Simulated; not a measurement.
AuCl:

```
Au Cl
1.0
     3.81456   -2.24843    0.00000
     3.81456    2.24843    0.00000
    -3.63818    0.00000    3.93406
Au Cl
1 1
Direct
  0.89688 0.89688 0.99613
  0.29312 0.29312 0.94387
```

The cell comes from a database or a generator and needn't be the stable form of this composition.

```yaml
Program: an electronic-structure code
Task: relaxation of cell and atoms
Functional: PBE
Potentials_or_basis: all-electron LAPW, scalar-relativistic
Basis_error_allowed: 0.001 eV/atom
k_mesh: 8 × 8 × 7
Occupations: fermi-dirac, width 0.05 eV
Spin: no spin polarisation
```

At the start: volume 33.74 Å³/atom.

Where does the relaxation end?

Over 12 steps the energy falls by 2.7 meV/atom and the volume is 35.31 Å³/atom (+4.6 %); space group Cm (No. 8, to 0.05 Å).

The path:
```
step  energy change (eV)  largest force (eV/Å)  volume (Å³)
   1              0.0000                0.0252        67.48
   2             -0.0026                0.0223        67.34
   3             -0.0034                0.0112        67.69
   4             -0.0039                0.0109        68.32
   5             -0.0045                0.0099        69.67
   6             -0.0048                0.0044        70.49
   7             -0.0049                0.0028        70.72
   8             -0.0050                0.0091        70.76
   9             -0.0051                0.0056        70.38
  10             -0.0052                0.0079        70.35
  11             -0.0052                0.0023        70.62
  12             -0.0053                0.0023        70.62
```

Final structure:
```cif
data_structure
_symmetry_space_group_name_H-M 'P 1'
_symmetry_Int_Tables_number 1
_cell_length_a 4.4765
_cell_length_b 4.4765
_cell_length_c 5.4161
_cell_angle_alpha 124.731
_cell_angle_beta 124.731
_cell_angle_gamma 59.623
_cell_volume 70.62
loop_
_atom_site_label
_atom_site_type_symbol
_atom_site_fract_x
_atom_site_fract_y
_atom_site_fract_z
_atom_site_occupancy
Au1 Au 0.88906 0.88906 0.97480 1
Cl1 Cl 0.30094 0.30094 0.96520 1
```

Run time: the PBE cell relaxation behind this (2 atoms in its input) took 16 min of wall time on one thread of Arm Neoverse V2, with a peak memory of 0.69 GiB. Launch command: `dft run input.yaml --threads 1 --pin off --max-ram 3072MiB --backend cpu --events-out ev --progress --plain --runs-dir out`. The host was shared, and the program was a development build.
